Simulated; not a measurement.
# C2H7InO2: a spread of methods and bases

How do the results and run time of C2H7InO2 respond when the settings are drawn wide?

The runs use an electronic-structure code, Gaussian basis; the settings change from run to run.

## 1. The molecule

An earlier PBE0-D4 in a triple-zeta def2 set relaxation fixed the geometry. In takes a core potential in def2 sets; no spin-orbit term is included.

SMILES `C[O][In]([CH3])[OH]`, 12 atoms, charge 0, spin multiplicity 1.

Atoms are counted from 1 here; the program's logs count them from 0.

Bond lengths: C1–O2 1.398 Å, C1–H6 1.098 Å, C1–H7 1.099 Å, C1–H8 1.101 Å, O2–In3 1.990 Å, In3–C4 2.126 Å, In3–O5 1.978 Å, C4–H9 1.090 Å, C4–H10 1.089 Å, C4–H11 1.090 Å, O5–H12 0.961 Å. Angles: O2–C1–H6 110.0°, O2–C1–H7 111.0°, O2–C1–H8 114.0°, H6–C1–H7 107.4°, H6–C1–H8 107.0°, H7–C1–H8 107.1°, C1–O2–In3 124.3°, O2–In3–C4 125.8°, O2–In3–O5 106.3°, C4–In3–O5 127.9°, In3–C4–H9 109.5°, In3–C4–H10 109.7°, In3–C4–H11 109.4°, H9–C4–H10 109.7°, H9–C4–H11 108.9°, H10–C4–H11 109.6°, In3–O5–H12 110.7°.

## 2. CAM-B3LYP/def2-TZVPD

Options: D3(BJ) dispersion.

in.yaml reads:

```yaml
crystal:
  periodic: [false, false, false]
  atoms:
    - {symbol: C, position_ang: [-1.461231, -0.151167, 1.582487]}
    - {symbol: O, position_ang: [-0.431305, 0.741032, 1.268323]}
    - {symbol: In, position_ang: [0.744388, 0.577434, -0.329329]}
    - {symbol: C, position_ang: [0.687260, -0.995687, -1.758081]}
    - {symbol: O, position_ang: [1.955877, 2.140968, -0.290820]}
    - {symbol: H, position_ang: [-1.410739, -0.422969, 2.644621]}
    - {symbol: H, position_ang: [-2.445077, 0.304796, 1.405924]}
    - {symbol: H, position_ang: [-1.431183, -1.090365, 1.008119]}
    - {symbol: H, position_ang: [-0.301162, -1.035363, -2.215313]}
    - {symbol: H, position_ang: [1.439485, -0.821154, -2.525425]}
    - {symbol: H, position_ang: [0.885242, -1.944906, -1.260483]}
    - {symbol: H, position_ang: [1.768444, 2.697373, 0.469967]}
basis:
  gaussian: {orbitals: def2-TZVPD}
hamiltonian: {xc: {name: CAM-B3LYP}, dispersion: d3bj}
```

Started as:

```
> dft run in.yaml --threads 4 --pin off --events-out ev --progress --plain --max-ram 10444MiB
```

The program printed:

```text
Functional definition: CAM-B3LYP
  name "CAM-B3LYP"
  cite "Yanai, Tew & Handy, Chem. Phys. Lett. 393, 51 (2004) doi:10.1016/j.cplett.2004.06.011"
  cite "Iikura, Tsuneda, Yanai & Hirao, J. Chem. Phys. 115, 3540 (2001) doi:10.1063/1.1383587"
  cite "Becke, Phys. Rev. A 38, 3098 (1988) doi:10.1103/PhysRevA.38.3098"
  cite "Lee, Yang & Parr, Phys. Rev. B 37, 785 (1988) doi:10.1103/PhysRevB.37.785"
  cite "Vosko, Wilk & Nusair, Can. J. Phys. 58, 1200 (1980) doi:10.1139/p80-159"
  parameter alpha = 0.19
  parameter beta = 0.46
  parameter omega = 0.33/bohr
  parameter ac = 0.81
  # Exact exchange under (alpha + beta erf(omega r))/r, Becke's under what is left of 1/r.
  exchange = (1 - alpha - beta)*b88_x + beta*b88_x_sr(omega) + alpha*exact_x + beta*exact_x_lr(omega)
  correlation = (1 - ac)*vwn5_c + ac*lyp_c
1579 factors; their error is unknown
653 factors; integrals over basis functions are off by at most 1.3e-5 eV
mean field evaluation 1: about -11442.1024 eV, gradient 8.8e1 eV
mean field evaluation 2: about -11425.1714 eV, gradient 1.3e2 eV
mean field evaluation 4: about -11456.1648 eV, gradient 5.3e0 eV
mean field evaluation 8: about -11456.2222 eV, gradient 2.0e-1 eV
mean field evaluation 16: about -11456.2335 eV, gradient 2.6e-4 eV
mean field -11456.23348850 eV, -421.0088153884 hartree, gradient 5.5e-5 eV, S^2 0.000000; 0 other end points of the search recorded, 0 dependent functions left out
reference -11456.23365012 eV, -421.0088213280 hartree; 28, 28 occupied and 245, 245 virtual orbitals, 1579 factors
Total energy: -11456.40747333 eV, -421.0152092130 hartree
```

It took 7 s on 4 threads of Intel Xeon Platinum 8259CL at 2.50GHz, shared host; peak memory 0.83 GiB.

## 3. wPBEh/def2-mTZVPP

Set apart from the defaults: atoms shaken by 0.15 Å, the search for lower states set to light.

in.yaml reads:

```yaml
crystal:
  periodic: [false, false, false]
  atoms:
    - {symbol: C, position_ang: [-1.374428, 0.075790, 1.511906]}
    - {symbol: O, position_ang: [-0.276591, 0.877959, 1.477345]}
    - {symbol: In, position_ang: [0.527332, 0.746590, -0.386792]}
    - {symbol: C, position_ang: [0.627749, -0.930924, -1.742629]}
    - {symbol: O, position_ang: [2.239724, 2.176939, -0.336162]}
    - {symbol: H, position_ang: [-1.604469, -0.431838, 2.549563]}
    - {symbol: H, position_ang: [-2.557107, 0.220355, 1.440697]}
    - {symbol: H, position_ang: [-1.266890, -1.048741, 1.084791]}
    - {symbol: H, position_ang: [-0.310314, -1.315530, -2.108350]}
    - {symbol: H, position_ang: [1.423816, -0.937087, -2.710908]}
    - {symbol: H, position_ang: [0.815481, -2.014917, -1.119119]}
    - {symbol: H, position_ang: [1.665477, 2.598793, 0.204311]}
basis:
  gaussian: {orbitals: def2-mTZVPP}
hamiltonian: {xc: {name: wPBEh}}
scf: {lower_state_search: light}
```

The command is unchanged.

The program printed:

```text
Functional definition: wPBEh
  name "wPBEh"
  cite "Heyd, Scuseria & Ernzerhof, J. Chem. Phys. 118, 8207 (2003) doi:10.1063/1.1564060"
  cite "Krukau, Vydrov, Izmaylov & Scuseria, J. Chem. Phys. 125, 224106 (2006) doi:10.1063/1.2404663"
  cite "Heyd & Scuseria, J. Chem. Phys. 120, 7274 (2004) doi:10.1063/1.1668634"
  cite "Ernzerhof & Perdew, J. Chem. Phys. 109, 3313 (1998) doi:10.1063/1.476928"
  cite "Perdew, Burke & Ernzerhof, Phys. Rev. Lett. 77, 3865 (1996) doi:10.1103/PhysRevLett.77.3865"
  parent pbe
  parameter a = 0.25
  parameter omega = 0.11/bohr
  exchange = wpbe_x - a*pbe_x_sr(omega) + a*exact_x_sr(omega)
  correlation = pbe_c
1511 factors; their error is unknown
118 factors; integrals over basis functions are off by at most 3.1e-7 eV
mean field evaluation 1: about -11432.2903 eV, gradient 9.2e1 eV
mean field evaluation 2: about -11342.6670 eV, gradient 2.0e2 eV
mean field evaluation 4: about -11448.6410 eV, gradient 1.4e1 eV
mean field evaluation 8: about -11449.0821 eV, gradient 3.3e-1 eV
mean field evaluation 16: about -11449.1298 eV, gradient 2.5e-4 eV
mean field -11449.12977670 eV, -420.7477587949 hartree, gradient 8.2e-5 eV, S^2 0.000000; 0 other end points of the search recorded, 0 dependent functions left out
reference -11449.12983816 eV, -420.7477610533 hartree; 28, 28 occupied and 129, 129 virtual orbitals, 1511 factors
Total energy: -11449.12983816 eV, -420.7477610533 hartree
```

Wall time 2.9 s (4 threads of Intel Xeon Platinum 8259CL at 2.50GHz, shared host).

## 4. wB97X/def2-SVPD

Options: a grid of angular degree 23, relativity set to none.

in.yaml reads:

```yaml
crystal:
  periodic: [false, false, false]
  atoms:
    - {symbol: C, position_ang: [-1.461231, -0.151167, 1.582487]}
    - {symbol: O, position_ang: [-0.431305, 0.741032, 1.268323]}
    - {symbol: In, position_ang: [0.744388, 0.577434, -0.329329]}
    - {symbol: C, position_ang: [0.687260, -0.995687, -1.758081]}
    - {symbol: O, position_ang: [1.955877, 2.140968, -0.290820]}
    - {symbol: H, position_ang: [-1.410739, -0.422969, 2.644621]}
    - {symbol: H, position_ang: [-2.445077, 0.304796, 1.405924]}
    - {symbol: H, position_ang: [-1.431183, -1.090365, 1.008119]}
    - {symbol: H, position_ang: [-0.301162, -1.035363, -2.215313]}
    - {symbol: H, position_ang: [1.439485, -0.821154, -2.525425]}
    - {symbol: H, position_ang: [0.885242, -1.944906, -1.260483]}
    - {symbol: H, position_ang: [1.768444, 2.697373, 0.469967]}
basis:
  gaussian: {orbitals: def2-SVPD, final_grid: {core_spheres: 8, valence_spheres: 7, degree: 23}}
hamiltonian: {xc: {name: wB97X}, pseudopotentials: {relativity: none}}
output: {forces: true}
```

The command is unchanged.

The program printed:

```text
Functional definition: wB97X
  name "wB97X"
  cite "Chai & Head-Gordon, J. Chem. Phys. 128, 084106 (2008) doi:10.1063/1.2834918"
  cite "Becke, J. Chem. Phys. 107, 8554 (1997) doi:10.1063/1.475007"
  parameter omega = 0.3/bohr
  parameter cx = 0.157706
  parameter cx1 = 0.726479
  parameter cx2 = 1.04760
  parameter cx3 = -5.70635
  parameter cx4 = 13.2794
  parameter css1 = -4.33879
  parameter css2 = 18.2308
  parameter css3 = -31.7430
  parameter css4 = 17.2901
  parameter cos1 = 2.37031
  parameter cos2 = -11.3995
  parameter cos3 = 6.58405
  parameter cos4 = -3.78132
  # The coefficients of nought are those of the uniform gas.
  exchange = spin_sum(e_x_unif_sr(omega)*poly(b97_u_x, 1 - cx, cx1, cx2, cx3, cx4)) + cx*exact_x_sr(omega)
      + exact_x_lr(omega)
  correlation = spin_sum(e_c_pw_same_spin*poly(b97_u_same, 1, css1, css2, css3, css4))
      + integral(e_c_pw_opposite_spin*poly(b97_u_opposite, 1, cos1, cos2, cos3, cos4))
1522 factors; their error is unknown
618 factors; integrals over basis functions are off by at most 9.6e-6 eV
mean field evaluation 1: about -11441.5773 eV, gradient 7.2e1 eV
mean field evaluation 2: about -11436.4530 eV, gradient 9.2e1 eV
mean field evaluation 4: about -11451.5181 eV, gradient 2.7e0 eV
mean field evaluation 8: about -11451.5288 eV, gradient 2.3e-1 eV
mean field evaluation 16: about -11451.5455 eV, gradient 1.3e-4 eV
mean field -11451.54548961 eV, -420.8365346068 hartree, gradient 1.7e-5 eV, S^2 0.000000; 0 other end points of the search recorded, 0 dependent functions left out
the calculation of the forces begins
reference -11451.54544044 eV, -420.8365327998 hartree; 28, 28 occupied and 146, 146 virtual orbitals, 1522 factors
Total energy: -11451.54544044 eV, -420.8365327998 hartree
Atom 0 at    -1.461231    -0.151167     1.582487 Å, force     0.061804     0.130196     0.050600 eV/Å
Atom 1 at    -0.431305     0.741032     1.268323 Å, force    -0.168460    -0.000804     0.204327 eV/Å
Atom 2 at     0.744388     0.577434    -0.329329 Å, force    -0.073962    -0.403555    -0.292616 eV/Å
Atom 3 at     0.687260    -0.995687    -1.758081 Å, force     0.032030     0.248437     0.199157 eV/Å
Atom 4 at     1.955877     2.140968    -0.290820 Å, force     0.248374     0.354386     0.033967 eV/Å
Atom 5 at    -1.410739    -0.422969     2.644621 Å, force    -0.001245    -0.058393     0.205445 eV/Å
Atom 6 at    -2.445077     0.304796     1.405924 Å, force    -0.185022     0.096666    -0.030072 eV/Å
Atom 7 at    -1.431183    -1.090365     1.008119 Å, force     0.043291    -0.183587    -0.142696 eV/Å
Atom 8 at    -0.301162    -1.035363    -2.215313 Å, force    -0.249751    -0.041076    -0.128244 eV/Å
Atom 9 at     1.439485    -0.821154    -2.525425 Å, force     0.179370     0.014672    -0.207861 eV/Å
Atom 10 at     0.885242    -1.944906    -1.260483 Å, force     0.036187    -0.261854     0.102476 eV/Å
Atom 11 at     1.768444     2.697373     0.469967 Å, force     0.077384     0.104913     0.005518 eV/Å
Dipole moment:    -0.214448    -0.502029    -0.242516 e Å
```

Run time: 5.5 s. Hardware: 4 threads of Intel Xeon Platinum 8259CL at 2.50GHz, shared host; peak memory 0.58 GiB.

Largest force 0.504 eV/Å, dipole 2.87 D.

## 5. wB97/STO-3G

This run has unrestricted orbitals.

in.yaml: that of step 4 with these lines changed.

```diff
@@ -16,4 +16,5 @@
 basis:
-  gaussian: {orbitals: def2-SVPD, final_grid: {core_spheres: 8, valence_spheres: 7, degree: 23}}
-hamiltonian: {xc: {name: wB97X}, pseudopotentials: {relativity: none}}
+  gaussian: {orbitals: STO-3G}
+magnetization: {spin_polarized: true, initial_magnetization: 0}
+hamiltonian: {xc: {name: wB97}}
 output: {forces: true}
```

The command is unchanged.

The program printed:

```text
Functional definition: wB97
  name "wB97"
  cite "Chai & Head-Gordon, J. Chem. Phys. 128, 084106 (2008) doi:10.1063/1.2834918"
  cite "Becke, J. Chem. Phys. 107, 8554 (1997) doi:10.1063/1.475007"
  parameter omega = 0.4/bohr
  parameter cx1 = 1.13116
  parameter cx2 = -2.74915
  parameter cx3 = 12.0900
  parameter cx4 = -5.71642
  parameter css1 = -2.55352
  parameter css2 = 11.8926
  parameter css3 = -26.9452
  parameter css4 = 17.0927
  parameter cos1 = 3.99051
  parameter cos2 = -17.0066
  parameter cos3 = 1.07292
  parameter cos4 = 8.88211
  # The coefficients of nought are those of the uniform gas.
  exchange = spin_sum(e_x_unif_sr(omega)*poly(b97_u_x, 1, cx1, cx2, cx3, cx4)) + exact_x_lr(omega)
  correlation = spin_sum(e_c_pw_same_spin*poly(b97_u_same, 1, css1, css2, css3, css4))
      + integral(e_c_pw_opposite_spin*poly(b97_u_opposite, 1, cos1, cos2, cos3, cos4))
754 factors; integrals over basis functions are off by at most 8.6e-5 eV
230 factors; integrals over basis functions are off by at most 3.6e-6 eV
mean field evaluation 1: about -160898.7172 eV, gradient 2.2e1 eV
mean field evaluation 2: about -160900.6443 eV, gradient 1.9e1 eV
mean field evaluation 4: about -160902.7967 eV, gradient 4.7e-1 eV
mean field evaluation 8: about -160902.6088 eV, gradient 3.3e-2 eV
mean field -160902.60877442 eV, -5913.0618087544 hartree, gradient 2.9e-5 eV, S^2 0.000000; 0 other end points of the search recorded, 0 dependent functions left out
the calculation of the forces begins
reference -160902.60876699 eV, -5913.0618084815 hartree; 42, 42 occupied and 12, 12 virtual orbitals, 754 factors
Total energy: -160902.60876699 eV, -5913.0618084815 hartree
Atom 0 at    -1.461231    -0.151167     1.582487 Å, force    -0.197203    -0.785662    -0.440273 eV/Å
Atom 1 at    -0.431305     0.741032     1.268323 Å, force     2.662752     1.402623    -1.738737 eV/Å
Atom 2 at     0.744388     0.577434    -0.329329 Å, force    -0.230361     0.531358     0.756689 eV/Å
Atom 3 at     0.687260    -0.995687    -1.758081 Å, force     0.060145     1.927585     1.775320 eV/Å
Atom 4 at     1.955877     2.140968    -0.290820 Å, force    -0.287973    -3.346260    -2.852851 eV/Å
Atom 5 at    -1.410739    -0.422969     2.644621 Å, force    -0.135714    -0.207303     0.609914 eV/Å
Atom 6 at    -2.445077     0.304796     1.405924 Å, force    -0.654997     0.106019    -0.009989 eV/Å
Atom 7 at    -1.431183    -1.090365     1.008119 Å, force    -0.286165    -0.511856    -0.067288 eV/Å
Atom 8 at    -0.301162    -1.035363    -2.215313 Å, force    -0.029709    -0.216015    -0.243071 eV/Å
Atom 9 at     1.439485    -0.821154    -2.525425 Å, force     0.017200    -0.265099    -0.276980 eV/Å
Atom 10 at     0.885242    -1.944906    -1.260483 Å, force     0.020850    -0.255996    -0.198629 eV/Å
Atom 11 at     1.768444     2.697373     0.469967 Å, force    -0.938825     1.620607     2.685894 eV/Å
Dipole moment:    -0.081094    -0.119104    -0.024837 e Å
```

It took 4.3 s on 4 threads of Intel Xeon Platinum 8259CL at 2.50GHz, shared host.

Largest force 4.407 eV/Å, dipole 0.70 D, ⟨S²⟩ 0.000.

[end of part 1 of 2]
